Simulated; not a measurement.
# The zirconium atom (triplet): from Hartree-Fock to the top rungs, def2-SVPD, part 2 of 2

Gaussian basis; def2-SVPD, core rule «outside noble gas», up to 4 orbitals frozen. Earlier steps stand in the parts before.

## Step 7: CCSDT(Q) on UHF

File in.yaml:

```yaml
crystal:
  periodic: [false, false, false]
  atoms:
    - {symbol: Zr, position_ang: [0.000000, 0.000000, 0.000000]}
basis:
  gaussian: {orbitals: def2-SVPD}
magnetization: {spin_polarized: true, initial_magnetization: 2}
correlation: {method: ccsdt_q, electrons: outside_noble_gas}
```

The run is started by

```sh
> dft run in.yaml --threads 1 --pin off --events-out ev --progress --plain --max-ram 2393MiB
```

Output (excerpt; [...] marks lines left out):

```text
Functional definition: HF
  name "HF"
  cite "Fock, Z. Phys. 61, 126 (1930) doi:10.1007/BF01340294"
  parent pbe
[...]
300 factors; integrals over basis functions are off by at most 3.1e-8 eV
[...]
mean field -1263.47153671 eV, -46.4317225624 hartree, gradient 2.1e-6 eV, S^2 2.014714; 29 other end points of the search recorded, 0 dependent functions left out
determinant -1263.47153671 eV, -46.4317225624 hartree, with singles and doubles -1264.84688972 eV, -46.4822658532 hartree
determinant -1263.27968898 eV, -46.4246722884 hartree, with singles and doubles -1264.72884878 eV, -46.4779279287 hartree
determinant -1262.90580813 eV, -46.4109324207 hartree, with singles and doubles -1264.28556315 eV, -46.4616374824 hartree
determinant -1262.40185517 eV, -46.3924124907 hartree, with singles and doubles -1263.55557472 eV, -46.4348109023 hartree
[...]
determinant -1260.72153937 eV, -46.3306620242 hartree, with singles and doubles -1262.04481828 eV, -46.3792916270 hartree
determinant -1260.41698985 eV, -46.3194700355 hartree, with singles and doubles -1261.32755038 eV, -46.3529325180 hartree
determinant -1263.47153671 eV, -46.4317225624 hartree, with singles and doubles -1264.84831838 eV, -46.4823183555 hartree
determinant -1263.27968898 eV, -46.4246722884 hartree, with singles and doubles -1264.74243035 eV, -46.4784270422 hartree
4 core orbitals not correlated: weight in the atoms' cores, before any rotation towards them, 0.999 or more for the frozen orbitals, at most 0.000 for the correlated occupied ones
reference -1263.47153671 eV, -46.4317225624 hartree; 3, 1 occupied and 27, 29 virtual orbitals, 300 factors
second order -1.00077189 eV of doubles, -0.00000000 eV of singles
cycle   1  -1.22821229 eV  change   -2.3e-1 eV  update   7.3e-2
[...]
cycle   5  -1.45918393 eV  change    3.7e-9 eV  update   4.1e-7
perturbative correction -0.00168336 eV, -0.0000618622 hartree
Total energy: -1264.93240400 eV, -46.4854084452 hartree
```

It took 5.5 s on 1 thread of Intel Xeon 6975P-C, shared host.

From the report: ⟨S²⟩ of the determinant 2.015 (pure triplet: 2.00); correlation -1.4609 eV; T1 0.025; largest double amplitude 0.09.

## Step 8: CASSCF and MRCISD+Q, 4 electrons in 6 orbitals

File in.yaml:

```yaml
crystal:
  periodic: [false, false, false]
  atoms:
    - {symbol: Zr, position_ang: [0.000000, 0.000000, 0.000000]}
basis:
  gaussian: {orbitals: def2-SVPD}
magnetization: {spin_polarized: false, initial_magnetization: 2}
correlation: {method: fic_mrcisd_q, electrons: outside_noble_gas, active_space: {window: {electrons: 4, orbitals: 6}, shells: [{species: Zr, l: s, shell: 5}, {species: Zr, l: d, shell: 4}]}}
```

Same command.

Output (excerpt; [...] marks lines left out):

```text
Functional definition: HF
  name "HF"
  cite "Fock, Z. Phys. 61, 126 (1930) doi:10.1007/BF01340294"
  parent pbe
[...]
300 factors; integrals over basis functions are off by at most 3.1e-8 eV
[...]
mean field -1263.35401539 eV, -46.4274037336 hartree, gradient 1.9e-6 eV, S^2 2.000000; 11 other end points of the search recorded, 0 dependent functions left out
reference -1263.35401539 eV, -46.4274037336 hartree; 7, 5 occupied and 27, 29 virtual orbitals, 300 factors
state -1263.57851295 eV, -46.4356538668 hartree
contracted CI cycle   1: correlation 0.00000000 eV, 0.0000000000 hartree, residual 5.47e0 eV
contracted CI cycle   2: correlation -1.07042334 eV, -0.0393373322 hartree, residual 1.31e0 eV
contracted CI cycle   3: correlation -1.18374298 eV, -0.0435017521 hartree, residual 6.41e-1 eV
contracted CI cycle   4: correlation -1.20665769 eV, -0.0443438521 hartree, residual 2.39e-1 eV
contracted CI cycle   5: correlation -1.20936801 eV, -0.0444434548 hartree, residual 1.01e-1 eV
contracted CI cycle   6: correlation -1.20985357 eV, -0.0444612988 hartree, residual 3.43e-2 eV
contracted CI cycle   7: correlation -1.20990809 eV, -0.0444633020 hartree, residual 1.03e-2 eV
contracted CI cycle   8: correlation -1.20991288 eV, -0.0444634783 hartree, residual 3.27e-3 eV
contracted CI cycle   9: correlation -1.20991330 eV, -0.0444634937 hartree, residual 1.00e-3 eV
contracted CI cycle  10: correlation -1.20991332 eV, -0.0444634946 hartree, residual 4.12e-4 eV
state -1263.57851295 eV, -46.4356538668 hartree; corrected -1264.89656924 eV, -46.4840915419 hartree
Total energy: -1264.89656924 eV, -46.4840915419 hartree
Checks for a lower state left out: starts, orbital_swaps
```

It took 0.72 s on 1 thread of Intel Xeon 6975P-C, shared host.

From the report: 56 determinants; active occupations 1.93, 0.99, 0.99, 0.03, 0.03, 0.03.

## Step 9: CASSCF and MRCISD+Q(relaxed), 4 electrons in 6 orbitals

File in.yaml:

```yaml
crystal:
  periodic: [false, false, false]
  atoms:
    - {symbol: Zr, position_ang: [0.000000, 0.000000, 0.000000]}
basis:
  gaussian: {orbitals: def2-SVPD}
magnetization: {spin_polarized: false, initial_magnetization: 2}
correlation: {method: fic_mrcisd_q_relaxed, electrons: outside_noble_gas, active_space: {window: {electrons: 4, orbitals: 6}, shells: [{species: Zr, l: s, shell: 5}, {species: Zr, l: d, shell: 4}]}}
```

Same command.

Output (excerpt; [...] marks lines left out):

```text
Functional definition: HF
  name "HF"
  cite "Fock, Z. Phys. 61, 126 (1930) doi:10.1007/BF01340294"
  parent pbe
[...]
300 factors; integrals over basis functions are off by at most 3.1e-8 eV
[...]
mean field -1263.35401539 eV, -46.4274037336 hartree, gradient 1.9e-6 eV, S^2 2.000000; 11 other end points of the search recorded, 0 dependent functions left out
reference -1263.35401539 eV, -46.4274037336 hartree; 7, 5 occupied and 27, 29 virtual orbitals, 300 factors
state -1263.57851295 eV, -46.4356538668 hartree
contracted CI cycle   1: correlation 0.00000000 eV, 0.0000000000 hartree, residual 5.47e0 eV
contracted CI cycle   2: correlation -1.07042334 eV, -0.0393373322 hartree, residual 1.35e0 eV
contracted CI cycle   3: correlation -1.18975232 eV, -0.0437225915 hartree, residual 8.11e-1 eV
contracted CI cycle   4: correlation -1.22302844 eV, -0.0449454662 hartree, residual 3.65e-1 eV
contracted CI cycle   5: correlation -1.22860586 eV, -0.0451504327 hartree, residual 1.30e-1 eV
contracted CI cycle   6: correlation -1.22958404 eV, -0.0451863800 hartree, residual 5.87e-2 eV
contracted CI cycle   7: correlation -1.22975731 eV, -0.0451927476 hartree, residual 2.93e-2 eV
contracted CI cycle   8: correlation -1.22979459 eV, -0.0451941175 hartree, residual 1.11e-2 eV
contracted CI cycle   9: correlation -1.22980070 eV, -0.0451943422 hartree, residual 4.53e-3 eV
contracted CI cycle  10: correlation -1.22980163 eV, -0.0451943763 hartree, residual 1.83e-3 eV
contracted CI cycle  11: correlation -1.22980182 eV, -0.0451943834 hartree, residual 8.28e-4 eV
state -1263.57851295 eV, -46.4356538668 hartree; corrected -1264.92253947 eV, -46.4850459302 hartree
Total energy: -1264.92253947 eV, -46.4850459302 hartree
Checks for a lower state left out: starts, orbital_swaps
```

It took 0.81 s on 1 thread of Intel Xeon 6975P-C, shared host.

From the report: 56 determinants; active occupations 1.93, 0.99, 0.99, 0.03, 0.03, 0.03.

## Step 10: CASSCF and NEVPT4(SD), 4 electrons in 6 orbitals

File in.yaml:

```yaml
crystal:
  periodic: [false, false, false]
  atoms:
    - {symbol: Zr, position_ang: [0.000000, 0.000000, 0.000000]}
basis:
  gaussian: {orbitals: def2-SVPD}
magnetization: {spin_polarized: false, initial_magnetization: 2}
correlation: {method: fic_nevpt4_sd, electrons: outside_noble_gas, active_space: {window: {electrons: 4, orbitals: 6}, shells: [{species: Zr, l: s, shell: 5}, {species: Zr, l: d, shell: 4}]}}
```

The command is unchanged.

Output (excerpt; [...] marks lines left out):

```text
Functional definition: HF
  name "HF"
  cite "Fock, Z. Phys. 61, 126 (1930) doi:10.1007/BF01340294"
  parent pbe
[...]
300 factors; integrals over basis functions are off by at most 3.1e-8 eV
[...]
mean field -1263.35401539 eV, -46.4274037336 hartree, gradient 1.9e-6 eV, S^2 2.000000; 11 other end points of the search recorded, 0 dependent functions left out
reference -1263.35401539 eV, -46.4274037336 hartree; 7, 5 occupied and 27, 29 virtual orbitals, 300 factors
state -1263.57851295 eV, -46.4356538668 hartree
state -1263.57851295 eV, -46.4356538668 hartree; corrected -1264.66614195 eV, -46.4756234953 hartree
Total energy: -1264.66614195 eV, -46.4756234953 hartree
Checks for a lower state left out: starts, orbital_swaps
```

Wall time 0.78 s (1 thread of Intel Xeon 6975P-C, shared host).

From the report: 56 determinants; active occupations 1.93, 0.99, 0.99, 0.03, 0.03, 0.03.

## Step 11: CASSCF and NEVPT2, 4 electrons in 6 orbitals

File in.yaml:

```yaml
crystal:
  periodic: [false, false, false]
  atoms:
    - {symbol: Zr, position_ang: [0.000000, 0.000000, 0.000000]}
basis:
  gaussian: {orbitals: def2-SVPD}
magnetization: {spin_polarized: false, initial_magnetization: 2}
correlation: {method: sc_nevpt2, electrons: outside_noble_gas, active_space: {window: {electrons: 4, orbitals: 6}, shells: [{species: Zr, l: s, shell: 5}, {species: Zr, l: d, shell: 4}]}}
```

Same command.

Output (excerpt; [...] marks lines left out):

```text
Functional definition: HF
  name "HF"
  cite "Fock, Z. Phys. 61, 126 (1930) doi:10.1007/BF01340294"
  parent pbe
[...]
300 factors; integrals over basis functions are off by at most 3.1e-8 eV
[...]
mean field -1263.35401539 eV, -46.4274037336 hartree, gradient 1.9e-6 eV, S^2 2.000000; 11 other end points of the search recorded, 0 dependent functions left out
reference -1263.35401539 eV, -46.4274037336 hartree; 7, 5 occupied and 27, 29 virtual orbitals, 300 factors
state -1263.57851295 eV, -46.4356538668 hartree
state -1263.57851295 eV, -46.4356538668 hartree; corrected -1264.26600767 eV, -46.4609188316 hartree
Total energy: -1264.26600767 eV, -46.4609188316 hartree
Checks for a lower state left out: starts, orbital_swaps
```

It took 0.42 s on 1 thread of Intel Xeon 6975P-C, shared host.

From the report: 56 determinants; active occupations 1.93, 0.99, 0.99, 0.03, 0.03, 0.03.

## Step 12: How many determinants matter

Natural occupations of the CASSCF valence state about the gap (report; correlated orbitals 1 to 6): 1.928, 0.990, 0.990, 0.031, 0.031, 0.031. The count of effectively unpaired electrons, Σ n²(2 − n)², is 2.03; a single determinant of this spin has 2.

## Step 13: Misses and costs

No level here is safe as a reference; RCCSDT(Q) serves as a yardstick only. Rows without a time come out of other runs: HF, MP2 and CCSD of CCSD(T), CCSDT of CCSDT(Q), CASSCF and MRCISD of the multireference runs.

Differences are taken before rounding.

| method | energy from the lowest RHF (kcal/mol) | from RCCSDT(Q) (kcal/mol) | time |
| --- | --- | --- | --- |
| RHF | 0.00 | +34.58 |  |
| UHF | -2.71 | +31.87 |  |
| RMP2 | -23.96 | +10.62 |  |
| UMP2 | -25.79 | +8.80 |  |
| CISD | -32.28 | +2.31 | 0.81 s |
| RCCSD | -32.55 | +2.03 |  |
| UCCSD | -34.46 | +0.12 |  |
| RCCSD(T) | -33.81 | +0.78 | 1.7 s |
| UCCSD(T) | -35.66 | -1.07 | 2 s |
| RCCSDT | -34.54 | +0.04 |  |
| UCCSDT | -36.36 | -1.78 |  |
| RCCSDT(Q) | -34.58 | 0 | 5.5 s |
| UCCSDT(Q) | -36.40 | -1.82 | 5.5 s |
| CASSCF valence | -5.18 | +29.41 |  |
| NEVPT2 valence | -21.03 | +13.55 | 0.42 s |
| NEVPT4(SD) valence | -30.26 | +4.32 | 0.78 s |
| MRCISD valence | -33.08 | +1.50 |  |
| MRCISD+Q valence | -35.57 | -0.99 | 0.72 s |
| MRCISD+Q(relaxed) valence | -36.17 | -1.59 | 0.81 s |

Among the levels timed on like hardware and quicker than the yardstick, those that no quicker one beats, quickest first: NEVPT2 valence (0.42 s, +13.55 kcal/mol); MRCISD+Q valence (0.72 s, -0.99 kcal/mol); RCCSD(T) (1.7 s, +0.78 kcal/mol).

## Step 14: Summary of results

The summary covers parts 1 to 2.

| quantity | value |
| --- | --- |
| RCCSDT(Q) below the RHF energy | -1.4997 eV |
| RMP2 from RCCSDT(Q) | +10.62 kcal/mol |
| UMP2 from RCCSDT(Q) | +8.80 kcal/mol |
| RCCSD from RCCSDT(Q) | +2.03 kcal/mol |
| RCCSD(T) from RCCSDT(Q) | +0.78 kcal/mol |
| UCCSD(T) from RCCSDT(Q) | -1.07 kcal/mol |
| UCCSDT(Q) from RCCSDT(Q) | -1.82 kcal/mol |
| NEVPT2 valence from RCCSDT(Q) | +13.55 kcal/mol |
| NEVPT4(SD) valence from RCCSDT(Q) | +4.32 kcal/mol |
| MRCISD+Q valence from RCCSDT(Q) | -0.99 kcal/mol |
| T1 diagnostic | 0.023 |
| effectively unpaired electrons | 2.03 |

What this shows: RCCSD(T) lands +0.78 kcal/mol from the yardstick (2.2 % of the correlation energy). CCSD(T) misses by +0.78 kcal/mol on the restricted determinant and by -1.07 kcal/mol on the unrestricted one; the two need not hold the same state or core. One determinant dominates.
